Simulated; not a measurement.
# CaMgF4: one candidate of a structure search, part 2 of 3

The task: take a trial cell of CaMgF4 to zero force and stress.

DFT PBE, scalar-relativistic, plane waves, PAW.

**4. Final relaxation**

input.yaml reads:

```yaml
crystal:
  lattice:
    - [0.0, 3.40348294, 3.40348294]
    - [3.40348294, 0.0, 3.40348294]
    - [3.40348294, 3.40348294, 0.0]
  atoms:
    - { symbol: Ca, position: [0.0, 0.0, 0.0] }
    - { symbol: Mg, position: [0.75, 0.75, 0.75] }
    - { symbol: F, position: [0.37592087, 0.37592087, 0.87223738] }
    - { symbol: F, position: [0.87223738, 0.37592087, 0.37592087] }
    - { symbol: F, position: [0.37592087, 0.37592087, 0.37592087] }
    - { symbol: F, position: [0.37592087, 0.87223738, 0.37592087] }
basis:
  ecutwfc: 420
kpoints:
  mp_grid: { grid: [10, 10, 10] }
hamiltonian:
  xc: pbe
scf:
  occupations: { method: gaussian, width: 0.1 }
output:
  forces: true
  stress: true
  eigenvalues: true
  write_density: true
  write_potential: true
  elf: true
  volumetric_format: npy
relax:
  adjacent_minimum: "off"
  f_tol: 0.01
  max_steps: 80
  cell: { stress_tol: 0.05 }
```

On the command line:

```sh
$ dft run input.yaml --threads 1 --pin off --max-ram 2560MiB --backend cpu --events-out ev --progress --plain --runs-dir out
```

Standard output:

```text
Warning: RAYON_NUM_THREADS=1 ignored (pool sized by the plan → 1); use --threads N
Engine: dft, x86_64-unknown-linux-gnu
Pseudopotentials: kind: paw
Pseudopotential: Ca, paw, valence charge 10, recommended cutoff 420 eV (normal), Ca.paw
Pseudopotential: Mg, paw, valence charge 10, recommended cutoff 420 eV (normal), Mg.paw
Pseudopotential: F, paw, valence charge 7, recommended cutoff 420 eV (normal), F.paw
Functional definition: PBE
  parameter kappa = 0.804
  parameter beta = 0.06672455060314922
  exchange = pbe_x(kappa = kappa, mu = beta*pi^2/3)
  correlation = pbe_c(beta = beta)
Crystal: 6 atoms, lattice volume = 78.850 Å³
Basis set: ecut = 420 eV, 1471 PW (Γ), exchange–correlation on 72×72×72 points (8 copies of the dense FFT grid, shifted against one another)
Bands: 30, of which v1, the nominal top of the filled ones, is band 24 counted from 1 (23 counted from 0)
Symmetry: 24 space group operations
Space group: F-43m (ITA 216), of the structure as read, at distance tolerance 4.3e-5 Å
k-points: 47 of 1000 (time reversal used)
Non-local potential: Ca, projectors of the file, l = 0: 3, l = 1: 2, l = 2: 2
Non-local potential: Mg, projectors of the file, l = 0: 3, l = 1: 2, l = 2: 1
Non-local potential: F, projectors of the file, l = 0: 2, l = 1: 2, l = 2: 1
PAW form: soft (Blöchl's): semilocal exchange-correlation on the pseudo side does not see the compensation charge
PAW one-centre angular grid: Ca, 110 points (default); XC on 64 Gauss nodes
PAW one-centre angular grid: Mg, 110 points (default); XC on 64 Gauss nodes
PAW one-centre angular grid: F, 110 points (default); XC on 64 Gauss nodes
Initial density: superposition of atomic densities (neutral atoms: chi_scale 0, normalization atom), corrected by the library's trained network
Initial wavefunctions: pseudopotential atomic-orbital guess
Functional: x = pbe(κ = 0.804, μ = 0.2195149727645171), c = pbe(β = 0.06672455060314922)
SCF iter   1: F=—  HF=-6973.281496 eV  |F-HF|=—  |Δ(HF+E_count)|=         —  Δρ=2.80e-3  dr2=3.34e-3  ethr=1.77e-3  ⟨swp⟩=7.5  Hψ=7267  notcnv=0
preconditioner: auto → Kerker (q_TF=auto, 2.512 Å⁻¹)  [metal: Δε(μ)=0.097 eV  Ē_g=12.859 eV  σ=0.100 eV  W_gap=0.42  n_scr=14 (ndim 8)  ℏωp=25.8 eV  f_vac=0.000  D(μ)=0.87/eV (n_scr^D=0)]
SCF iter   2: F=—  HF=-6973.283523 eV  |F-HF|=—  |Δ(HF+E_count)|=   2.03e-3  Δρ=1.70e-3  dr2=1.04e-3  ethr=6.96e-6  ⟨swp⟩=2.1  Hψ=2190  notcnv=0  defer=1
SCF iter   3: F=—  HF=-6973.283877 eV  |F-HF|=—  |Δ(HF+E_count)|=   3.54e-4  Δρ=5.59e-4  dr2=3.56e-4  ethr=2.18e-6  ⟨swp⟩=2.7  Hψ=2481  notcnv=0  defer=3
SCF iter   4: F=—  HF=-6973.283875 eV  |F-HF|=—  |Δ(HF+E_count)|=   1.86e-6  Δρ=3.17e-4  dr2=1.19e-4  ethr=7.42e-7  ⟨swp⟩=1.1  Hψ=1333  notcnv=0  defer=3
SCF iter   5: F=—  HF=-6973.283845 eV  |F-HF|=—  |Δ(HF+E_count)|=   2.99e-5  Δρ=5.51e-5  dr2=4.96e-6  ethr=2.49e-7  ⟨swp⟩=2.0  Hψ=1580  notcnv=0  defer=3
SCF iter   6: F=—  HF=-6973.283847 eV  |F-HF|=—  |Δ(HF+E_count)|=   2.68e-6  Δρ=1.77e-5  dr2=2.99e-7  ethr=1.03e-8  ⟨swp⟩=2.6  Hψ=2005  notcnv=0  defer=3
SCF iter   7: F=-6973.283847 eV  HF=-6973.283847 eV  |F-HF|=2.71e-8  |Δ(HF+E_count)|=   5.36e-8  Δρ=6.11e-6  dr2=3.90e-8  ethr=2.08e-10  ⟨swp⟩=11.5  Hψ=10240  notcnv=0
SCF 1 converged in 7 iterations: F = -6973.283847 eV  dr2 = 3.90e-8
relax step   1: F+E_penalty+E_count = -6973.28384746 eV  Δ(F+E_penalty+E_count) = +0.000e0 eV  max|allowed force component| = 1.141e-1 eV/Å  Δτ_max = 0.0000 Å  P = -3.255 GPa  Ω = 78.850 Å³  (7 SCF iters, dr2 threshold 1.00e-7 eV, accepted)
Crystal: 6 atoms, lattice volume = 74.092 Å³
Basis set: ecut = 420 eV, 1459 PW (Γ), exchange–correlation on 72×72×72 points (8 copies of the dense FFT grid, shifted against one another)
Initial density: handed on by an earlier stage of this run
Initial wavefunctions: those handed on with the density
iter 1 solved again at ethr=1.28e-4 eV; its pass at ethr=3.10e-3 eV (dr2=6.13e-2 eV) is discarded
SCF iter   1: F=—  HF=-6973.357973 eV  |F-HF|=—  |Δ(HF+E_count)|=         —  Δρ=7.89e-3  dr2=6.13e-2  ethr=1.28e-4  ⟨swp⟩=1.0  Hψ=6657  notcnv=0
preconditioner: auto → Kerker (q_TF=auto, 2.538 Å⁻¹)  [metal: Δε(μ)=0.085 eV  Ē_g=12.952 eV  σ=0.100 eV  W_gap=0.40  n_scr=14 (ndim 8)  ℏωp=26.6 eV  f_vac=0.000  D(μ)=0.92/eV (n_scr^D=0)]
SCF iter   2: F=—  HF=-6973.346595 eV  |F-HF|=—  |Δ(HF+E_count)|=   1.14e-2  Δρ=4.04e-3  dr2=2.05e-2  ethr=1.28e-4  ⟨swp⟩=2.0  Hψ=1637  notcnv=0
SCF iter   3: F=—  HF=-6973.340361 eV  |F-HF|=—  |Δ(HF+E_count)|=   6.23e-3  Δρ=1.09e-3  dr2=2.03e-3  ethr=4.27e-5  ⟨swp⟩=2.7  Hψ=2268  notcnv=0
SCF iter   4: F=—  HF=-6973.339766 eV  |F-HF|=—  |Δ(HF+E_count)|=   5.94e-4  Δρ=3.35e-4  dr2=7.73e-5  ethr=4.22e-6  ⟨swp⟩=2.7  Hψ=2519  notcnv=0
SCF iter   5: F=—  HF=-6973.339782 eV  |F-HF|=—  |Δ(HF+E_count)|=   1.51e-5  Δρ=7.50e-5  dr2=3.87e-6  ethr=1.61e-7  ⟨swp⟩=2.8  Hψ=2503  notcnv=0
SCF iter   6: F=—  HF=-6973.339783 eV  |F-HF|=—  |Δ(HF+E_count)|=   1.49e-6  Δρ=2.62e-5  dr2=6.55e-7  ethr=1.25e-9  ⟨swp⟩=11.0  Hψ=12392  notcnv=0
SCF iter   7: F=-6973.339783 eV  HF=-6973.339783 eV  |F-HF|=3.11e-8  |Δ(HF+E_count)|=   3.23e-8  Δρ=9.54e-6  dr2=1.01e-7  ethr=1.25e-9  ⟨swp⟩=9.1  Hψ=9987  notcnv=0
SCF 2 converged in 7 iterations: F = -6973.339783 eV  dr2 = 1.01e-7
relax step   2: F+E_penalty+E_count = -6973.33978298 eV  Δ(F+E_penalty+E_count) = -5.594e-2 eV  max|allowed force component| = 1.346e-1 eV/Å  Δτ_max = 0.0201 Å  P = +0.980 GPa  Ω = 74.092 Å³  energy of the carried Pulay correction = +1.946e-2 eV  (7 SCF iters, dr2 threshold 6.00e-7 eV, accepted)
Crystal: 6 atoms, lattice volume = 75.062 Å³
iter 1 solved again at ethr=9.00e-6 eV; its pass at ethr=3.10e-3 eV (dr2=4.32e-3 eV) is discarded
SCF iter   1: F=—  HF=-6973.344468 eV  |F-HF|=—  |Δ(HF+E_count)|=         —  Δρ=2.82e-3  dr2=4.38e-3  ethr=9.00e-6  ⟨swp⟩=1.0  Hψ=6567  notcnv=0
preconditioner: auto → Kerker (q_TF=auto, 2.532 Å⁻¹)  [metal: Δε(μ)=0.050 eV  Ē_g=13.102 eV  σ=0.100 eV  W_gap=0.27  n_scr=14 (ndim 8)  ℏωp=26.4 eV  f_vac=0.000  D(μ)=0.69/eV (n_scr^D=0)]
SCF iter   2: F=—  HF=-6973.343646 eV  |F-HF|=—  |Δ(HF+E_count)|=   8.23e-4  Δρ=1.47e-3  dr2=1.62e-3  ethr=9.00e-6  ⟨swp⟩=1.0  Hψ=1410  notcnv=0
SCF iter   3: F=—  HF=-6973.343143 eV  |F-HF|=—  |Δ(HF+E_count)|=   5.03e-4  Δρ=3.11e-4  dr2=1.42e-4  ethr=3.38e-6  ⟨swp⟩=2.0  Hψ=1960  notcnv=0
SCF iter   4: F=—  HF=-6973.343113 eV  |F-HF|=—  |Δ(HF+E_count)|=   3.00e-5  Δρ=1.12e-4  dr2=8.36e-6  ethr=2.95e-7  ⟨swp⟩=3.0  Hψ=2768  notcnv=0
iter 5 did not close the SCF: its close was put off for the readings that it lacked (scf_convergence_deferred on its scf_iter line)
SCF iter   5: F=-6973.343114 eV  HF=-6973.343114 eV  |F-HF|=1.95e-7  |Δ(HF+E_count)|=   4.84e-7  Δρ=2.63e-5  dr2=3.85e-7  ethr=1.74e-8  ⟨swp⟩=2.0  Hψ=2541  notcnv=0
SCF iter   6: F=-6973.343114 eV  HF=-6973.343114 eV  |F-HF|=1.44e-9  |Δ(HF+E_count)|=   2.63e-7  Δρ=7.69e-6  dr2=3.83e-8  ethr=8.02e-10  ⟨swp⟩=6.1  Hψ=9522  notcnv=0
SCF 3 converged in 6 iterations: F = -6973.343114 eV  dr2 = 3.83e-8
relax step   3: F+E_penalty+E_count = -6973.34311400 eV  Δ(F+E_penalty+E_count) = -3.331e-3 eV  max|allowed force component| = 2.205e-2 eV/Å  Δτ_max = 0.0120 Å  P = -0.011 GPa  Ω = 75.062 Å³  energy of the carried Pulay correction = +1.540e-2 eV  (6 SCF iters, dr2 threshold 6.00e-7 eV, accepted)
[... 11 lines left out ...]
relax step   4: F+E_penalty+E_count = -6973.34328070 eV  Δ(F+E_penalty+E_count) = -1.667e-4 eV  max|allowed force component| = 1.748e-4 eV/Å  Δτ_max = 0.0018 Å  P = -0.001 GPa  Ω = 75.054 Å³  energy of the carried Pulay correction = +1.543e-2 eV  (6 SCF iters, dr2 threshold 3.04e-8 eV, accepted)
[... 11 lines left out ...]
relax step   5: F+E_penalty+E_count = -6973.33227932 eV  Δ(F+E_penalty+E_count) = +1.100e-2 eV  max|allowed force component| = 1.404e-4 eV/Å  Δτ_max = 0.0000 Å  P = -0.359 GPa  Ω = 75.054 Å³  stress off target by 3.59e-1 GPa  SCF on the basis re-selected at this cell (its energy is not comparable with the rows above)  (6 SCF iters)
[... 12 lines left out ...]
relax step   6: F+E_penalty+E_count = -6973.33415245 eV  Δ(F+E_penalty+E_count) = -1.873e-3 eV  max|allowed force component| = 3.485e-5 eV/Å  Δτ_max = 0.0000 Å  P = -0.011 GPa  Ω = 74.691 Å³  energy of the carried Pulay correction = +1.453e-3 eV  (6 SCF iters, dr2 threshold 3.22e-7 eV, accepted)
iter 1 solved again at ethr=1.42e-6 eV; its pass at ethr=3.10e-3 eV (dr2=6.83e-4 eV) is discarded
SCF iter   1: F=—  HF=-6973.332503 eV  |F-HF|=—  |Δ(HF+E_count)|=         —  Δρ=5.95e-5  dr2=3.84e-7  ethr=1.42e-6  ⟨swp⟩=2.4  Hψ=10165  notcnv=0
eigensolver tolerance schedule: the retry pair's looser diagonalisation over-reported the residual by 1777.36 of it (diagonalisation noise at 4.46 of the residual, at the tolerance the schedule requests for it); recorded, not acted on — ethr = c·dr2/N_el stays at c = 1.0e-1
preconditioner: auto → Kerker (q_TF=auto, 2.534 Å⁻¹)  [metal: Δε(μ)=0.048 eV  Ē_g=13.088 eV  σ=0.100 eV  W_gap=0.27  n_scr=14 (ndim 8)  ℏωp=26.5 eV  f_vac=0.000  D(μ)=0.72/eV (n_scr^D=0)]
SCF iter   2: F=—  HF=-6973.332540 eV  |F-HF|=—  |Δ(HF+E_count)|=   3.70e-5  Δρ=2.70e-5  dr2=7.26e-8  ethr=8.01e-10  ⟨swp⟩=2.7  Hψ=2543  notcnv=0
SCF iter   3: F=—  HF=-6973.332540 eV  |F-HF|=—  |Δ(HF+E_count)|=   8.75e-8  Δρ=5.30e-6  dr2=8.78e-9  ethr=1.51e-10  ⟨swp⟩=2.2  Hψ=2131  notcnv=0
SCF iter   4: F=—  HF=-6973.332540 eV  |F-HF|=—  |Δ(HF+E_count)|=   2.99e-9  Δρ=5.80e-7  dr2=3.34e-10  ethr=1.83e-11  ⟨swp⟩=2.0  Hψ=1780  notcnv=0
SCF iter   5: F=—  HF=-6973.332540 eV  |F-HF|=—  |Δ(HF+E_count)|=  8.00e-11  Δρ=3.22e-7  dr2=1.43e-10  ethr=1.00e-12  ⟨swp⟩=2.8  Hψ=2565  notcnv=0
SCF iter   6: F=-6973.332540 eV  HF=-6973.332540 eV  |F-HF|=7.28e-12  |Δ(HF+E_count)|=  4.64e-11  Δρ=1.27e-7  dr2=1.10e-11  ethr=1.00e-12  ⟨swp⟩=5.0  Hψ=6454  notcnv=0
SCF 7 converged in 6 iterations: F = -6973.332540 eV  dr2 = 1.10e-11
relax step   7: F+E_penalty+E_count = -6973.33254016 eV  Δ(F+E_penalty+E_count) = +1.612e-3 eV  max|allowed force component| = 1.800e-5 eV/Å  Δτ_max = 0.0000 Å  P = -0.038 GPa  Ω = 74.691 Å³  stress off target by 3.78e-2 GPa  SCF on the basis re-selected at this cell (its energy is not comparable with the rows above)  (6 SCF iters)
basis re-selected at this cell: Δ(F+E_penalty+E_count) = +1.612e-3 eV, ΔP = -0.026 GPa vs the last step (what re-selecting the basis moved, of the pressure what is left beyond the Pulay correction that the steps carried, after the strain that the cell walked since its last selection, with what the two solves' SCF thresholds leave and, on support functions, any second-order correction that the steps lacked; it is no measure of the basis error at this ecutwfc). This SCF's stress stands 3.78e-2 GPa from its target on what of the cell is left free (relax.cell.stress_tol is 5.00e-2 GPa) and its largest allowed force component is 1.80e-5 eV/Å (relax.f_tol is 1.00e-2 eV/Å): within both
SCF converged after 6 iterations
Free energy (F): -6973.332540 eV
Harris-Foulkes:  -6973.332540 eV  (|F-HF|=7.28e-12)
Internal energy: -6973.328948 eV  (E = F + TS)
E sigma→0 (E₀):  -6973.330744 eV
Entropy (-TS):   -0.003592 eV (-0.599 meV/atom)
Fermi energy:    6.391809 eV
--- Per-component energies (eV) ---
  E_band       = -568.445684
  E_kinetic    = 1175.657563
  E_local      = -4100.568449  (includes V_loc(G=0)·N_el)
  E_nonlocal   = 452.489145
  E_hartree    = 1439.505600
  E_xc         = -485.131015
  E_vxc        = -617.303020  (∫ρ·V_xc dr)
  E_paw        = -1952.428287  (= ΣΔE_a)
  E_vpaw       = -357.740351  (= ΣTr[D̂ρ^β])
  E_aug_tail   = 0.008310  (compensation charges beyond the density's cutoff)
  E_ewald      = -3502.861813
  E_smearing   = -0.003592  (= −TS)
  E_closure    = 0.000000  (closes the sum)
  Σ components = -6973.332540   (vs F -6973.332540, Δ=0.00e0)
--- Forces (eV/Å), atoms counted from 1 ---
  atom   1  Ca    -0.00000000    -0.00000000    -0.00000000
  atom   2  Mg     0.00000000     0.00000000     0.00000000
  atom   3  F     -0.00001800    -0.00001800     0.00001800
  atom   4  F      0.00001800    -0.00001800    -0.00001800
  atom   5  F      0.00001800     0.00001800     0.00001800
  atom   6  F     -0.00001800     0.00001800    -0.00001800
  max |Σ_I F_I| component: 1.97e-17 eV/Å
--- Stress (GPa, compression-positive) ---
       -0.037832      -0.000000      -0.000000
        0.000000      -0.037832       0.000000
       -0.000000       0.000000      -0.037832
  P = ⅓ Tr σ = -0.0378 GPa (-0.378 kbar)
--- Band table (eV; the first three rows and the last of 47) ---
  k-point 0: bands = ["-71.7882", "-38.5412", "-38.5412", "-38.5412", "-35.0844", "-16.0572", "-16.0572", "-16.0572", "-15.7209", "-14.1899", "-14.1899", "-14.1899", "1.5516", "1.8843", "1.8843", "1.8843", "2.4735", "2.4735", "5.1070", "5.1070", "5.1070", "5.5573", "6.3207", "6.3207", "6.3207", "9.5111", "9.5111", "9.5111", "11.2588", "11.2588"]
  k-point 1: bands = ["-71.7882", "-38.5412", "-38.5412", "-38.5412", "-35.0842", "-16.1013", "-16.0576", "-16.0576", "-15.6537", "-14.2190", "-14.1911", "-14.1911", "1.6117", "1.8384", "1.9204", "1.9204", "2.5049", "2.5049", "5.0332", "5.0332", "5.1086", "5.5956", "6.3060", "6.3060", "6.3626", "9.4287", "9.5425", "9.5425", "11.2325", "11.2325"]
  k-point 2: bands = ["-71.7882", "-38.5414", "-38.5412", "-38.5412", "-35.0837", "-16.1792", "-16.0584", "-16.0584", "-15.5087", "-14.3017", "-14.1943", "-14.1943", "1.6232", "1.9045", "2.0133", "2.0133", "2.6062", "2.6062", "4.8157", "4.8157", "5.1125", "5.4669", "6.2728", "6.2728", "6.6624", "9.2688", "9.6328", "9.6328", "11.1578", "11.1578"]
  k-point 46: bands = ["-71.7882", "-38.5417", "-38.5413", "-38.5413", "-35.0819", "-16.2095", "-16.1185", "-16.1052", "-14.9420", "-14.8260", "-14.2138", "-14.1681", "1.6304", "2.0112", "2.5953", "2.7480", "3.4465", "3.5291", "3.7830", "3.7889", "4.4704", "4.5463", "5.9565", "5.9603", "7.8274", "9.4994", "10.0569", "10.4137", "10.9231", "11.6287"]
--- Relaxed structure (5 steps of the walk, 5 accepted, 2 SCFs on fresh bases) ---
  F+E_penalty+E_count = -6973.33254016 eV   max|allowed force component| = 1.800e-5 eV/Å   (the final SCF, on the basis selected at the relaxed cell)
  cell:  # Å, volume = 74.6911 Å³
    - [7.785989619931749e-34, 3.3425635246099348, 3.3425635246099348]
    - [3.3425635246099348, 1.1466388597931925e-33, 3.3425635246099348]
    - [3.3425635246099348, 3.3425635246099348, 1.772016183640059e-33]
  atoms:
    - { symbol: Ca, position: [2.5537431500974903e-17, 2.555983001643591e-17, 2.5240609692384115e-17] }
    - { symbol: Mg, position: [0.75, 0.75, 0.75] }
    - { symbol: F, position: [0.37508978648477365, 0.37508978648477365, 0.8747306405456788] }
    - { symbol: F, position: [0.8747306405456788, 0.37508978648477365, 0.37508978648477365] }
    - { symbol: F, position: [0.37508978648477365, 0.37508978648477365, 0.37508978648477365] }
    - { symbol: F, position: [0.37508978648477365, 0.8747306405456788, 0.37508978648477365] }
```

Wall time 56 s (1 thread of Intel Xeon 6975P-C (Granite Rapids), shared host); peak memory 0.49 GiB.

Step by step:

| step | E - E(step 1) (eV/cell) | largest force component (eV/Å) | pressure (GPa) | volume (Å³) |
| --- | --- | --- | --- | --- |
| 1 | 0.0000 | 0.1141 | -3.26 | 78.85 |
| 2 | -0.0559 | 0.1346 | 0.98 | 74.09 |
| 3 | -0.0593 | 0.0221 | -0.01 | 75.06 |
| 4 | -0.0594 | 0.0002 | 0.00 | 75.05 |
| 5 | -0.0484 | 0.0001 | -0.36 | 75.05 |
| 6 | -0.0503 | 0.0000 | -0.01 | 74.69 |
| 7 | -0.0487 | 0.0000 | -0.04 | 74.69 |

Step 1 is the start. Steps 5, 7 each repeat the geometry before them on a plane-wave basis chosen anew, so the energy can jump there without any move.

Lengths and angles in the start's conventional setting:

|  | before | after | change |
| --- | --- | --- | --- |
| a (Å) | 6.807 | 6.685 | -1.8 % |
| b (Å) | 6.807 | 6.685 | -1.8 % |
| c (Å) | 6.807 | 6.685 | -1.8 % |
| volume (Å³/atom) | 13.14 | 12.45 | -5.3 % |
| shortest distance (Å) | 2.389 | 2.362 | -1.1 % |
| space group (0.01 Å) | F-43m | F-43m | same |

The run keeps the 24 symmetry operations of the start, so it could not have lowered the symmetry.

Axes a, b and c in the maps are those of this run's conventional cell (a, b, c = 6.685, 6.685, 6.685 Å).

Density in a lattice plane of the grid's cell (edges 6.69 and 6.69 Å, at 0.125 of the third edge), which holds F.

Values in e/Å³, 12 rows by 12 columns:
```
0.36 0.16 0.08 0.49 5.65 6.12 0.42 0.08 0.08 0.06 0.05 0.16
0.07 0.08 0.08 0.47 5.79 5.65 0.44 0.08 0.07 0.09 0.06 0.05
0.14 0.49 0.47 0.19 0.47 0.49 0.14 0.06 0.09 0.23 0.09 0.06
0.44 5.66 5.81 0.47 0.08 0.08 0.07 0.05 0.06 0.09 0.07 0.08
0.43 6.13 5.66 0.49 0.08 0.16 0.36 0.16 0.05 0.06 0.08 0.08
0.17 0.43 0.44 0.14 0.07 0.36 0.96 0.36 0.07 0.14 0.44 0.42
0.42 0.08 0.08 0.06 0.05 0.16 0.36 0.16 0.08 0.49 5.65 6.12
0.44 0.08 0.07 0.09 0.06 0.05 0.07 0.08 0.08 0.47 5.79 5.65
0.14 0.06 0.09 0.23 0.09 0.06 0.14 0.49 0.47 0.19 0.47 0.49
0.07 0.05 0.06 0.09 0.07 0.08 0.44 5.66 5.81 0.47 0.08 0.08
0.36 0.16 0.05 0.06 0.08 0.08 0.43 6.13 5.66 0.49 0.08 0.16
0.96 0.36 0.07 0.14 0.44 0.42 0.17 0.43 0.44 0.14 0.07 0.36
```
Columns run along the first of these edges and rows up along the second, over one cell in 12 and 12 even steps from the bottom left corner. Atoms in the plane (fractional): F at (0.12, 0.62), F at (0.62, 0.12), F at (0.38, 0.88), F at (0.88, 0.38).

ELF in the same plane.

Ten even steps from ' ' (0.02) to '@' (0.82):
```
##**--    ..**%%@@@@@@%%--    ::::::..      --**
--::      ::##@@%%##%%@@##::                ..::
          ..##@@%%##%%@@%%--                    
  ......    --%%@@@@@@%%**::..                  
--++####**::  ::**####++--..                  ..
**%%@@@@@@%%--    ......                    ..::
##@@%%##%%@@##..                              --
##@@%%##%%@@##::      ::--::..                ::
--%%@@@@@@%%**..    --**##**--      ..::::::    
  ::**%%##++--    ..==##%%##==..    --++##%%**::
--    ::::::..      --**##**--    ..**%%@@@@@@%%
##::                ..::--::      ::##@@%%##%%@@
%%--                              ..##@@%%##%%@@
**::..                    ......    --%%@@@@@@%%
--..                  ..--++####**::  ::**####++
                    ..::**%%@@@@@@%%--    ......
                      --##@@%%##%%@@##..        
--::..                ::##@@%%##%%@@##::      ::
##**--      ..::::::    --%%@@@@@@%%**..    --**
%%##==..    --++##%%**::  ::**%%##++--    ..==##
```
Columns run along the first of these edges and rows up along the second, over one cell in 24 and 20 even steps from the bottom left corner. Atoms in the plane (fractional): F at (0.12, 0.62), F at (0.62, 0.12), F at (0.38, 0.88), F at (0.88, 0.38).

Both are smooth fields of the valence electrons: close to the nuclei they are not physical.

The highest ELF values outside the cores: 0.84 in the shell around F, 0.6 Å from F.

[end of part 2 of 3]
